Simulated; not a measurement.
# AlGaAs2: other elements on the same sites

The structure type of AlGaAs2 is kept and its elements are changed: Al → In, As → P. Wanted are volume, gap and formation energy of each.

Computed with an electronic-structure code (DFT r2SCAN, scalar-relativistic, plane waves, PAW, unless a step's input says otherwise).

1 further run of the same task is left out (set aside as unsound or not needed).

## Step 1: The structure to begin with

It takes space group R3m (No. 160, trigonal). The conventional cell has a = 4.012 Å, b = 4.012 Å, c = 19.651 Å, α = 90.00°, β = 90.00°, γ = 120.00°. Around Al (site symmetry 3m) lie 4 As at 2.45 to 2.46 Å. Around Ga (site symmetry 3m) lie 4 As at 2.46 Å. As (site symmetry 3m) has 3 Ga at 2.46 Å and 1 Al at 2.46 Å as nearest neighbours. As (site symmetry 3m) has 3 Al at 2.45 Å and 1 Ga at 2.46 Å as nearest neighbours.

Structure file:

```xyz
4
Lattice="2.0059 1.1581 6.5503 -2.0059 1.1581 6.5503 0.0000 -2.3162 6.5503" Properties=species:S:1:pos:R:3 pbc="T T T"
Al    0.0000    0.0000   19.6449
Ga    0.0000    0.0000    9.8295
As    0.0000    0.0000    2.4536
As    0.0000    0.0000   12.2862
```

It goes back to an entry of the Materials Project, which need not be the stable form.

This cell was relaxed beforehand with the same method: volume 22.82 Å³/atom, gap on the mesh 1.34 eV.

## Step 2: The substitution Al → In, As → P

The start of InGaP2: fractional positions of relaxed AlGaAs2, cell scaled by 0.996, a guess from tabulated radii.

## Step 3: A first look at the start (InGaP2)

Contents of input.yaml:

```yaml
crystal:
  lattice:
    - [1.997615287, 1.1533237236, 6.5231785227]
    - [-1.997615287, 1.1533237236, 6.5231785227]
    - [0.0, -2.3066474473, 6.5231785227]
  atoms:
    - { symbol: In, position: [0.9997014525, 0.9997014525, 0.9997014525] }
    - { symbol: Ga, position: [0.5002093936, 0.5002093936, 0.5002093936] }
    - { symbol: P, position: [0.1248616694, 0.1248616694, 0.1248616694] }
    - { symbol: P, position: [0.6252284846, 0.6252284846, 0.6252284846] }
basis:
  ecutwfc: 500
kpoints:
  mp_grid: { grid: [6, 6, 6] }
hamiltonian:
  xc: r2scan
scf:
  occupations: { method: gaussian, width: 0.1 }
output:
  forces: true
  stress: true
  eigenvalues: true
```

Started as:

```console
$ dft run input.yaml --threads 1 --pin off --max-ram 2560MiB --backend cpu --events-out ev --progress --plain --runs-dir out
```

Standard output, cut to the lines that bear on the results:

```text
Warning: RAYON_NUM_THREADS=1 ignored (pool sized by the plan → 1); use --threads N
[...]
Pseudopotentials: kind: paw
Pseudopotential: In, paw, valence charge 13, recommended cutoff 500 eV (meta_gga), In.paw
Pseudopotential: Ga, paw, valence charge 13, recommended cutoff 500 eV (meta_gga), Ga.paw
Pseudopotential: P, paw, valence charge 5, recommended cutoff 500 eV (meta_gga), P.paw
Functional definition: r2SCAN
[...]
Crystal: 4 atoms, lattice volume = 90.172 Å³
Basis set: ecut = 500 eV, 2297 PW (Γ), FFT grids on a1−a3, a2−a3, a3, exchange–correlation on 120×120×216 points (64 copies of the dense FFT grid, shifted against one another)
Bands: 22, of which v1, the nominal top of the filled ones, is band 18 counted from 1 (17 counted from 0)
Symmetry: 6 space group operations
Space group: R3m (ITA 160), of the structure as read, at distance tolerance 4.5e-5 Å
k-points: 32 of 216 (time reversal used)
[...]
SCF iter   1: F=—  HF=-10921.852324 eV  |F-HF|=—  |Δ(HF+E_count)|=         —  Δρ=7.72e-3  dr2=3.68e-2  dr2_τ=2.18e-2  ethr=1.77e-3  ⟨swp⟩=6.2  Hψ=3739  notcnv=0
[...]
SCF iter   7: F=-10921.869552 eV  HF=-10921.869552 eV  |F-HF|=8.08e-9  |Δ(HF+E_count)|=   5.91e-8  Δρ=4.88e-6  dr2=2.44e-8  dr2_τ=2.07e-9  ethr=2.78e-10  ⟨swp⟩=8.4  Hψ=3832  notcnv=0
[...]
SCF converged after 7 iterations
Free energy (F): -10921.869552 eV
[...]
E sigma→0 (E₀):  -10921.869552 eV
Fermi energy:    7.639680 eV
[...]
--- Forces (eV/Å), atoms counted from 1 ---
  atom   1  In     0.00000000     0.00000000    -0.08868225
  atom   2  Ga     0.00000000    -0.00000000     0.12057125
  atom   3  P     -0.00000000    -0.00000000     1.51591907
  atom   4  P      0.00000000     0.00000000    -1.54781527
[...]
--- Stress (GPa, compression-positive) ---
        2.589731       0.000000      -0.000000
        0.000000       2.589731       0.000000
       -0.000000       0.000000       2.177578
  P = ⅓ Tr σ = 2.4523 GPa (24.523 kbar)
--- Band table (eV; the first three rows and the last of 32) ---
  k-point 0: bands = ["-8.1015", "-8.0403", "-8.0403", "-7.9706", "-7.9706", "-7.9550", "-7.8342", "-7.8342", "-7.6321", "-7.6321", "-5.5813", "-3.5564", "0.5647", "5.8470", "5.8470", "6.9705", "6.9858", "6.9858", "8.2878", "9.2067", "11.1769", "11.1769"]
[...]
```

Run time: 29 s. Hardware: 1 thread of Intel Xeon at 2.50GHz (Skylake/Cascade Lake), shared host; peak memory 0.57 GiB.

The probe gives pressure 2.5 GPa, largest force 1.55 eV/Å, gap on this mesh 1.30 eV. Stress or forces are large, so a loose relaxation on a coarse mesh comes first.

## Step 4: Coarse relaxation (InGaP2)

input.yaml, as its differences from that of step 3:

```diff
@@ -22 +22,6 @@
   eigenvalues: true
+relax:
+  adjacent_minimum: "off"
+  f_tol: 0.05
+  max_steps: 60
+  cell: { stress_tol: 0.5 }
```

Started as:

```console
$ dft run input.yaml --threads 1 --pin off --max-ram 2560MiB --backend cpu --events-out ev --progress --plain --runs-dir out
```

Standard output:

```text
Warning: RAYON_NUM_THREADS=1 ignored (pool sized by the plan → 1); use --threads N
basis.fft_grid_basis auto: the FFT boxes are laid along the combinations [[1, 0, -1], [0, 1, -1], [0, 0, 1]] of the cell's own vectors, 3.995, 3.995 and 6.919 Å long. The dense box has 30×30×54 points. Along the cell's own vectors, as sized, it would have 54×54×54, 3.24 times as many. Of the 6 symmetry operations that the crystal satisfies within crystal.symmetry.tolerance (time reversal apart; of a slab, those that keep its plane) the dense box along the cell's own vectors carries 6, and the one as laid loses 4 of those. basis.fft_grid_basis: typed keeps the cell's own vectors: state it where this run's energies or levels are differenced outside the engine with another run's, or held beside a run that keeps those vectors.
Engine: dft, x86_64-unknown-linux-gnu
[... 5 set-up lines as earlier in the session ...]
  parameter k0 = 0.174
  parameter k1 = 0.065
  parameter a1 = 4.9479
  exchange = r2scan_x(k0 = k0, k1 = k1, a1 = a1)
  correlation = r2scan_c
Crystal: 4 atoms, lattice volume = 90.172 Å³
Basis set: ecut = 500 eV, 2297 PW (Γ), FFT grids on a1−a3, a2−a3, a3, exchange–correlation on 120×120×216 points (64 copies of the dense FFT grid, shifted against one another)
Bands: 22, of which v1, the nominal top of the filled ones, is band 18 counted from 1 (17 counted from 0)
[... 2 set-up lines as earlier in the session ...]
k-points: 32 of 216 (time reversal used)
Non-local potential: In, projectors of the file, l = 0: 2, l = 1: 2, l = 2: 2, l = 3: 2
Non-local potential: Ga, projectors of the file, l = 0: 2, l = 1: 2, l = 2: 3, l = 3: 1
Non-local potential: P, projectors of the file, l = 0: 2, l = 1: 2, l = 2: 2
PAW form: soft (Blöchl's): semilocal exchange-correlation on the pseudo side does not see the compensation charge
PAW frozen core: In, regenerated for the run's functional (the file was generated under x = pbe(κ = 0.804, μ = 0.2195149727645171), c = pbe(β = 0.06672455060314922))
PAW frozen core: Ga, regenerated for the run's functional (the file was generated under x = pbe(κ = 0.804, μ = 0.2195149727645171), c = pbe(β = 0.06672455060314922))
PAW frozen core: P, regenerated for the run's functional (the file was generated under x = pbe(κ = 0.804, μ = 0.2195149727645171), c = pbe(β = 0.06672455060314922))
PAW one-centre angular grid: In, 590 points (default); XC on 289 of its mesh's 2783 points in the sphere
PAW one-centre angular grid: Ga, 590 points (default); XC on 160 Gauss nodes
PAW one-centre angular grid: P, 302 points (default); XC on 160 Gauss nodes
Initial density: superposition of atomic densities (neutral atoms: chi_scale 0, normalization atom), corrected by the library's trained network
Initial wavefunctions: pseudopotential atomic-orbital guess
Functional: x = r2scan, c = r2scan; τ floored in thin density (d = 2e-4 eV/Å³)
SCF iter   1: F=—  HF=-10921.852324 eV  |F-HF|=—  |Δ(HF+E_count)|=         —  Δρ=7.72e-3  dr2=3.68e-2  dr2_τ=2.18e-2  ethr=1.77e-3  ⟨swp⟩=6.2  Hψ=3739  notcnv=0
preconditioner: auto → Resta (q_TF=auto, 2.341 Å⁻¹)  ε∞=3.6  [insulator: Δε(μ)=1.258 eV  Ē_g=14.435 eV  σ=0.100 eV  W_gap=1.00  n_scr=22 (ndim 8)  ℏωp=23.5 eV  f_vac=0.015  D(μ)=0.00/eV (n_scr^D=0)  ε∞_Penn≈3.6]
SCF iter   2: F=—  HF=-10921.869779 eV  |F-HF|=—  |Δ(HF+E_count)|=   1.75e-2  Δρ=2.43e-3  dr2=3.48e-3  dr2_τ=1.81e-4  ethr=1.02e-4  ⟨swp⟩=2.0  Hψ=1663  notcnv=0
SCF iter   3: F=—  HF=-10921.869414 eV  |F-HF|=—  |Δ(HF+E_count)|=   3.65e-4  Δρ=1.64e-3  dr2=1.27e-3  dr2_τ=2.52e-5  ethr=9.68e-6  ⟨swp⟩=2.0  Hψ=1273  notcnv=0
SCF iter   4: F=—  HF=-10921.869525 eV  |F-HF|=—  |Δ(HF+E_count)|=   1.11e-4  Δρ=3.50e-4  dr2=1.00e-4  dr2_τ=3.11e-6  ethr=3.53e-6  ⟨swp⟩=2.2  Hψ=1281  notcnv=0
SCF iter   5: F=—  HF=-10921.869547 eV  |F-HF|=—  |Δ(HF+E_count)|=   2.14e-5  Δρ=6.97e-5  dr2=5.41e-6  dr2_τ=2.59e-7  ethr=2.79e-7  ⟨swp⟩=2.5  Hψ=1130  notcnv=0
SCF iter   6: F=—  HF=-10921.869552 eV  |F-HF|=—  |Δ(HF+E_count)|=   4.99e-6  Δρ=1.54e-5  dr2=4.25e-7  dr2_τ=1.64e-8  ethr=1.50e-8  ⟨swp⟩=2.9  Hψ=1504  notcnv=0
SCF iter   7: F=-10921.869552 eV  HF=-10921.869552 eV  |F-HF|=8.08e-9  |Δ(HF+E_count)|=   5.91e-8  Δρ=4.89e-6  dr2=2.44e-8  dr2_τ=2.07e-9  ethr=2.78e-10  ⟨swp⟩=8.4  Hψ=3836  notcnv=0
SCF 1 converged in 7 iterations: F = -10921.869552 eV  dr2 = 2.44e-8
relax step   1: F+E_penalty+E_count = -10921.86955162 eV  Δ(F+E_penalty+E_count) = +0.000e0 eV  max|allowed force component| = 1.548e0 eV/Å  Δτ_max = 0.0000 Å  P = +2.452 GPa  Ω = 90.172 Å³  (7 SCF iters, dr2 threshold 1.00e-7 eV, accepted)
Crystal: 4 atoms, lattice volume = 92.880 Å³
Basis set: ecut = 500 eV, 2411 PW (Γ), FFT grids on a1−a3, a2−a3, a3, exchange–correlation on 120×120×216 points (64 copies of the dense FFT grid, shifted against one another)
Initial density: handed on by an earlier stage of this run
Initial wavefunctions: those handed on with the density
iter 1 solved again at ethr=1.30e-4 eV; its pass at ethr=3.10e-3 eV (dr2=4.69e-2 eV) is discarded
SCF iter   1: F=—  HF=-10921.948976 eV  |F-HF|=—  |Δ(HF+E_count)|=         —  Δρ=6.27e-3  dr2=4.78e-2  dr2_τ=6.05e-2  ethr=1.30e-4  ⟨swp⟩=1.9  Hψ=4444  notcnv=0
preconditioner: auto → Resta (q_TF=auto, 2.330 Å⁻¹)  ε∞=3.7  [insulator: Δε(μ)=1.036 eV  Ē_g=14.157 eV  σ=0.100 eV  W_gap=1.00  n_scr=22 (ndim 8)  ℏωp=23.1 eV  f_vac=0.018  D(μ)=0.00/eV (n_scr^D=0)  ε∞_Penn≈3.7]
SCF iter   2: F=—  HF=-10922.024152 eV  |F-HF|=—  |Δ(HF+E_count)|=   7.52e-2  Δρ=3.76e-3  dr2=1.16e-2  dr2_τ=2.59e-4  ethr=1.30e-4  ⟨swp⟩=2.1  Hψ=1090  notcnv=0
SCF iter   3: F=—  HF=-10922.025423 eV  |F-HF|=—  |Δ(HF+E_count)|=   1.27e-3  Δρ=1.10e-3  dr2=1.29e-3  dr2_τ=5.14e-5  ethr=3.21e-5  ⟨swp⟩=2.1  Hψ=909  notcnv=0
SCF iter   4: F=—  HF=-10922.025605 eV  |F-HF|=—  |Δ(HF+E_count)|=   1.82e-4  Δρ=2.45e-4  dr2=6.03e-5  dr2_τ=1.48e-6  ethr=3.58e-6  ⟨swp⟩=3.0  Hψ=1374  notcnv=0
SCF iter   5: F=—  HF=-10922.025628 eV  |F-HF|=—  |Δ(HF+E_count)|=   2.30e-5  Δρ=9.16e-5  dr2=1.03e-5  dr2_τ=1.85e-7  ethr=1.67e-7  ⟨swp⟩=2.0  Hψ=1280  notcnv=0
SCF iter   6: F=—  HF=-10922.025629 eV  |F-HF|=—  |Δ(HF+E_count)|=   9.47e-7  Δρ=4.73e-5  dr2=1.72e-6  dr2_τ=3.28e-8  ethr=2.87e-8  ⟨swp⟩=2.0  Hψ=1280  notcnv=0
SCF iter   7: F=-10922.025628 eV  HF=-10922.025628 eV  |F-HF|=3.29e-8  |Δ(HF+E_count)|=   7.27e-7  Δρ=1.22e-5  dr2=1.64e-7  dr2_τ=3.55e-9  ethr=1.11e-9  ⟨swp⟩=8.8  Hψ=3999  notcnv=0
SCF 2 converged in 7 iterations: F = -10922.025628 eV  dr2 = 1.64e-7
relax step   2: F+E_penalty+E_count = -10922.02562842 eV  Δ(F+E_penalty+E_count) = -1.561e-1 eV  max|allowed force component| = 4.547e-1 eV/Å  Δτ_max = 0.1366 Å  P = -0.946 GPa  Ω = 92.880 Å³  energy of the carried Pulay correction = -4.616e-4 eV  (7 SCF iters, dr2 threshold 4.00e-7 eV, accepted)
Crystal: 4 atoms, lattice volume = 92.163 Å³
Basis set: ecut = 500 eV, 2383 PW (Γ), FFT grids on a1−a3, a2−a3, a3, exchange–correlation on 120×120×216 points (64 copies of the dense FFT grid, shifted against one another)
iter 1 solved again at ethr=9.26e-6 eV; its pass at ethr=3.10e-3 eV (dr2=3.33e-3 eV) is discarded
SCF iter   1: F=—  HF=-10922.034976 eV  |F-HF|=—  |Δ(HF+E_count)|=         —  Δρ=2.04e-3  dr2=3.35e-3  dr2_τ=6.47e-3  ethr=9.26e-6  ⟨swp⟩=2.0  Hψ=4316  notcnv=0
preconditioner: auto → Resta (q_TF=auto, 2.333 Å⁻¹)  ε∞=3.7  [insulator: Δε(μ)=1.042 eV  Ē_g=14.203 eV  σ=0.100 eV  W_gap=1.00  n_scr=22 (ndim 8)  ℏωp=23.2 eV  f_vac=0.011  D(μ)=0.00/eV (n_scr^D=0)  ε∞_Penn≈3.7]
SCF iter   2: F=—  HF=-10922.044262 eV  |F-HF|=—  |Δ(HF+E_count)|=   9.29e-3  Δρ=1.28e-3  dr2=1.18e-3  dr2_τ=1.68e-5  ethr=9.26e-6  ⟨swp⟩=2.9  Hψ=1346  notcnv=0
SCF iter   3: F=—  HF=-10922.044265 eV  |F-HF|=—  |Δ(HF+E_count)|=   2.65e-6  Δρ=3.86e-4  dr2=1.55e-4  dr2_τ=3.65e-6  ethr=3.29e-6  ⟨swp⟩=2.2  Hψ=904  notcnv=0
SCF iter   4: F=—  HF=-10922.044283 eV  |F-HF|=—  |Δ(HF+E_count)|=   1.83e-5  Δρ=9.79e-5  dr2=7.78e-6  dr2_τ=2.44e-7  ethr=4.31e-7  ⟨swp⟩=2.0  Hψ=1278  notcnv=0
SCF iter   5: F=—  HF=-10922.044282 eV  |F-HF|=—  |Δ(HF+E_count)|=   1.16e-6  Δρ=5.28e-5  dr2=2.58e-6  dr2_τ=3.87e-8  ethr=2.16e-8  ⟨swp⟩=2.0  Hψ=1271  notcnv=0
SCF iter   6: F=—  HF=-10922.044282 eV  |F-HF|=—  |Δ(HF+E_count)|=   4.87e-7  Δρ=1.99e-5  dr2=5.43e-7  dr2_τ=1.06e-8  ethr=7.16e-9  ⟨swp⟩=2.0  Hψ=1218  notcnv=0
SCF iter   7: F=-10922.044282 eV  HF=-10922.044282 eV  |F-HF|=4.91e-9  |Δ(HF+E_count)|=   8.56e-8  Δρ=5.95e-6  dr2=3.61e-8  dr2_τ=7.75e-10  ethr=1.11e-9  ⟨swp⟩=7.0  Hψ=3431  notcnv=0
SCF 3 converged in 7 iterations: F = -10922.044282 eV  dr2 = 3.61e-8
relax step   3: F+E_penalty+E_count = -10922.04428172 eV  Δ(F+E_penalty+E_count) = -1.865e-2 eV  max|allowed force component| = 8.574e-2 eV/Å  Δτ_max = 0.0332 Å  P = -0.217 GPa  Ω = 92.163 Å³  energy of the carried Pulay correction = -3.407e-4 eV  (7 SCF iters, dr2 threshold 4.00e-7 eV, accepted)
Crystal: 4 atoms, lattice volume = 91.920 Å³
iter 1 solved again at ethr=2.52e-7 eV; its pass at ethr=3.10e-3 eV (dr2=9.08e-5 eV) is discarded
SCF iter   1: F=—  HF=-10922.044434 eV  |F-HF|=—  |Δ(HF+E_count)|=         —  Δρ=4.08e-4  dr2=8.86e-5  dr2_τ=3.27e-4  ethr=2.52e-7  ⟨swp⟩=3.0  Hψ=4199  notcnv=0
preconditioner: auto → Resta (q_TF=auto, 2.334 Å⁻¹)  ε∞=3.7  [insulator: Δε(μ)=1.084 eV  Ē_g=14.214 eV  σ=0.100 eV  W_gap=1.00  n_scr=22 (ndim 8)  ℏωp=23.2 eV  f_vac=0.011  D(μ)=0.00/eV (n_scr^D=0)  ε∞_Penn≈3.7]
SCF iter   2: F=—  HF=-10922.044978 eV  |F-HF|=—  |Δ(HF+E_count)|=   5.43e-4  Δρ=2.30e-4  dr2=3.58e-5  dr2_τ=5.33e-7  ethr=2.46e-7  ⟨swp⟩=2.0  Hψ=1280  notcnv=0
SCF iter   3: F=—  HF=-10922.044979 eV  |F-HF|=—  |Δ(HF+E_count)|=   1.00e-6  Δρ=8.68e-5  dr2=6.41e-6  dr2_τ=1.00e-7  ethr=9.96e-8  ⟨swp⟩=2.1  Hψ=859  notcnv=0
SCF iter   4: F=—  HF=-10922.044980 eV  |F-HF|=—  |Δ(HF+E_count)|=   1.52e-6  Δρ=2.07e-5  dr2=4.25e-7  dr2_τ=1.38e-8  ethr=1.78e-8  ⟨swp⟩=2.0  Hψ=1263  notcnv=0
SCF iter   5: F=-10922.044980 eV  HF=-10922.044980 eV  |F-HF|=1.19e-7  |Δ(HF+E_count)|=   2.97e-8  Δρ=1.04e-5  dr2=8.56e-8  dr2_τ=1.76e-9  ethr=1.11e-9  ⟨swp⟩=7.0  Hψ=3544  notcnv=0
SCF 4 converged in 5 iterations: F = -10922.044980 eV  dr2 = 8.56e-8
relax step   4: F+E_penalty+E_count = -10922.04498012 eV  Δ(F+E_penalty+E_count) = -6.984e-4 eV  max|allowed force component| = 2.305e-2 eV/Å  Δτ_max = 0.0050 Å  P = -0.010 GPa  Ω = 91.920 Å³  energy of the carried Pulay correction = -2.996e-4 eV  (5 SCF iters, dr2 threshold 4.00e-7 eV, accepted)
Initial wavefunctions: pseudopotential atomic-orbital guess (no wavefunctions were taken with the density)
iter 1 solved again at ethr=5.42e-7 eV; its pass at ethr=3.10e-3 eV (dr2=1.95e-4 eV) is discarded
SCF iter   1: F=—  HF=-10922.045236 eV  |F-HF|=—  |Δ(HF+E_count)|=         —  Δρ=7.01e-5  dr2=3.04e-7  dr2_τ=1.21e-7  ethr=5.42e-7  ⟨swp⟩=3.1  Hψ=5660  notcnv=0
eigensolver tolerance schedule: the retry pair's looser diagonalisation over-reported the residual by 641.35 of it (diagonalisation noise at 0.13 of the residual, at the tolerance the schedule requests for it); recorded, not acted on — ethr = c·dr2/N_el stays at c = 1.0e-1
preconditioner: auto → Resta (q_TF=auto, 2.334 Å⁻¹)  ε∞=3.7  [insulator: Δε(μ)=1.084 eV  Ē_g=14.214 eV  σ=0.100 eV  W_gap=1.00  n_scr=22 (ndim 8)  ℏωp=23.2 eV  f_vac=0.012  D(μ)=0.00/eV (n_scr^D=0)  ε∞_Penn≈3.7]
SCF iter   2: F=—  HF=-10922.045270 eV  |F-HF|=—  |Δ(HF+E_count)|=   3.35e-5  Δρ=3.62e-5  dr2=1.13e-7  dr2_τ=3.31e-7  ethr=8.44e-10  ⟨swp⟩=3.0  Hψ=1387  notcnv=0
SCF iter   3: F=—  HF=-10922.045277 eV  |F-HF|=—  |Δ(HF+E_count)|=   6.67e-6  Δρ=3.44e-6  dr2=9.45e-9  dr2_τ=6.11e-10  ethr=3.14e-10  ⟨swp⟩=2.0  Hψ=1281  notcnv=0
SCF iter   4: F=-10922.045277 eV  HF=-10922.045277 eV  |F-HF|=6.18e-9  |Δ(HF+E_count)|=   1.20e-8  Δρ=1.71e-6  dr2=1.89e-9  dr2_τ=4.90e-10  ethr=1.11e-11  ⟨swp⟩=6.4  Hψ=3422  notcnv=0
SCF 5 converged in 4 iterations: F = -10922.045277 eV  dr2 = 1.89e-9
relax step   5: F+E_penalty+E_count = -10922.04527653 eV  Δ(F+E_penalty+E_count) = -2.964e-4 eV  max|allowed force component| = 2.305e-2 eV/Å  Δτ_max = 0.0000 Å  P = -0.008 GPa  Ω = 91.920 Å³  stress off target by 1.38e-1 GPa  SCF on the basis re-selected at this cell (its energy is not comparable with the rows above)  (4 SCF iters)
basis re-selected at this cell: Δ(F+E_penalty+E_count) = -2.964e-4 eV, ΔP = +0.002 GPa vs the last step (what re-selecting the basis moved, of the pressure what is left beyond the Pulay correction that the steps carried, after the strain that the cell walked since its last selection, with what the two solves' SCF thresholds leave and, on support functions, any second-order correction that the steps lacked; it is no measure of the basis error at this ecutwfc). This SCF's stress stands 1.38e-1 GPa from its target on what of the cell is left free (relax.cell.stress_tol is 5.00e-1 GPa) and its largest allowed force component is 2.30e-2 eV/Å (relax.f_tol is 5.00e-2 eV/Å): within both
SCF converged after 4 iterations
Free energy (F): -10922.045277 eV
Harris-Foulkes:  -10922.045277 eV  (|F-HF|=6.18e-9)
Internal energy: -10922.045277 eV  (E = F + TS)
E sigma→0 (E₀):  -10922.045277 eV
Fermi energy:    7.369281 eV
--- Per-component energies (eV) ---
  E_band       = -133.898257
  E_kinetic    = 497.991149
  E_local      = -3634.260651  (includes V_loc(G=0)·N_el)
  E_nonlocal   = 862.301276
  E_hartree    = 1587.902275
  E_xc         = -379.493281
  E_vxc        = -295.376649  (∫ρ·V_xc dr)
  E_paw        = -7341.800563  (= ΣΔE_a)
  E_vpaw       = -756.568225  (= ΣTr[D̂ρ^β])
  E_aug_tail   = -0.000028  (compensation charges beyond the density's cutoff)
  E_vtau       = 16.210041  (kinetic-family band-sum trace: ∫τ·v_τ [+ j·A + Jᵃ·Aᵃ] dr)
  E_ewald      = -2514.816245
  E_core_change = 0.130792  (= ΣΔE_core)
  E_smearing   = -0.000000  (= −TS)
  E_closure    = 0.000000  (closes the sum)
  Σ components = -10922.045277   (vs F -10922.045277, Δ=0.00e0)
--- Forces (eV/Å), atoms counted from 1 ---
  atom   1  In     0.00000000    -0.00000000     0.01432643
  atom   2  Ga     0.00000000    -0.00000000     0.01988444
  atom   3  P     -0.00000000     0.00000000    -0.01116069
  atom   4  P     -0.00000000     0.00000000    -0.02304547
  max |Σ_I F_I| component: 4.71e-6 eV/Å
--- Stress (GPa, compression-positive) ---
        0.057095       0.000000       0.000000
        0.000000       0.057095       0.000000
        0.000000       0.000000      -0.137856
  P = ⅓ Tr σ = -0.0079 GPa (-0.079 kbar)
--- Band table (eV; the first three rows and the last of 32) ---
  k-point 0: bands = ["-8.4121", "-8.3400", "-8.3400", "-8.2667", "-8.2667", "-7.9803", "-7.9129", "-7.9129", "-7.7459", "-7.7459", "-5.6922", "-3.7368", "0.3890", "5.5528", "5.5528", "6.6172", "6.8239", "6.8239", "7.9083", "8.9249", "10.9143", "10.9143"]
  k-point 1: bands = ["-8.4103", "-8.3503", "-8.3325", "-8.2699", "-8.2654", "-7.9968", "-7.9110", "-7.8937", "-7.7570", "-7.7430", "-5.3739", "-3.5327", "0.5719", "3.9790", "4.9643", "5.2256", "6.2076", "6.2723", "9.2120", "9.9564", "10.6425", "11.5350"]
  k-point 2: bands = ["-8.4119", "-8.3665", "-8.3191", "-8.2759", "-8.2612", "-8.0509", "-7.8819", "-7.8619", "-7.7748", "-7.7296", "-4.5140", "-3.1365", "0.6403", "2.4902", "3.0083", "4.7199", "5.0353", "5.4554", "9.2367", "10.1499", "10.9252", "12.5336"]
  k-point 31: bands = ["-8.4085", "-8.3389", "-8.3389", "-8.2658", "-8.2658", "-7.9905", "-7.9147", "-7.9147", "-7.7465", "-7.7465", "-5.1055", "-4.7587", "2.7894", "3.1365", "5.7742", "5.7742", "6.4300", "6.4300", "8.3741", "9.6640", "11.4059", "11.4059"]
--- Relaxed structure (4 steps of the walk, 4 accepted, 1 SCFs on fresh bases) ---
  F+E_penalty+E_count = -10922.04527653 eV   max|allowed force component| = 2.305e-2 eV/Å   (the final SCF, on the basis selected at the relaxed cell)
  cell:  # Å, volume = 91.9202 Å³
    - [2.0068299197950816, 1.1586437943946515, 6.588695416827894]
    - [-2.0068299197950816, 1.1586437943946515, 6.588695416827894]
    - [-3.538174195277104e-18, -2.317287588839805, 6.5886954168190135]
  atoms:
    - { symbol: In, position: [1.0005712494439492, 1.0005712494439492, 1.0005712494439492] }
    - { symbol: Ga, position: [0.5001901724890226, 0.5001901724890226, 0.5001901724890228] }
    - { symbol: P, position: [0.1298829712306636, 0.1298829712306636, 0.12988297123066364] }
    - { symbol: P, position: [0.6193566069363645, 0.6193566069363645, 0.6193566069363645] }
```

Run time: 2.5 min. Hardware: 1 thread of Intel Xeon at 2.50GHz (Skylake/Cascade Lake), shared host; peak memory 0.59 GiB.

Step by step:

```
step  energy from step 1 (eV/cell)  largest force component (eV/Å)  pressure (GPa)  volume (Å³)
   1                        0.0000                          1.5478            2.45        90.17
   2                       -0.1561                          0.4547           -0.95        92.88
   3                       -0.1747                          0.0857           -0.22        92.16
   4                       -0.1754                          0.0230           -0.01        91.92
   5                       -0.1757                          0.0230           -0.01        91.92
```

Step 1 is the start. Step 5 repeats the geometry before it on a plane-wave basis chosen anew for that cell, so its energy need not be comparable with the rows above.

Lengths and angles in the start's conventional setting:

|  | before | after | change |
| --- | --- | --- | --- |
| a (Å) | 3.995 | 4.014 | +0.5 % |
| b (Å) | 3.995 | 4.014 | +0.5 % |
| c (Å) | 19.570 | 19.766 | +1.0 % |
| volume (Å³/atom) | 22.54 | 22.98 | +1.9 % |
| shortest distance (Å) | 2.443 | 2.355 | -3.6 % |
| space group (0.01 Å) | R3m | R3m | same |

Forces and stress were held to the start's 6 operations: a distortion of lower symmetry was not tested.

[end of part 1 of 2]
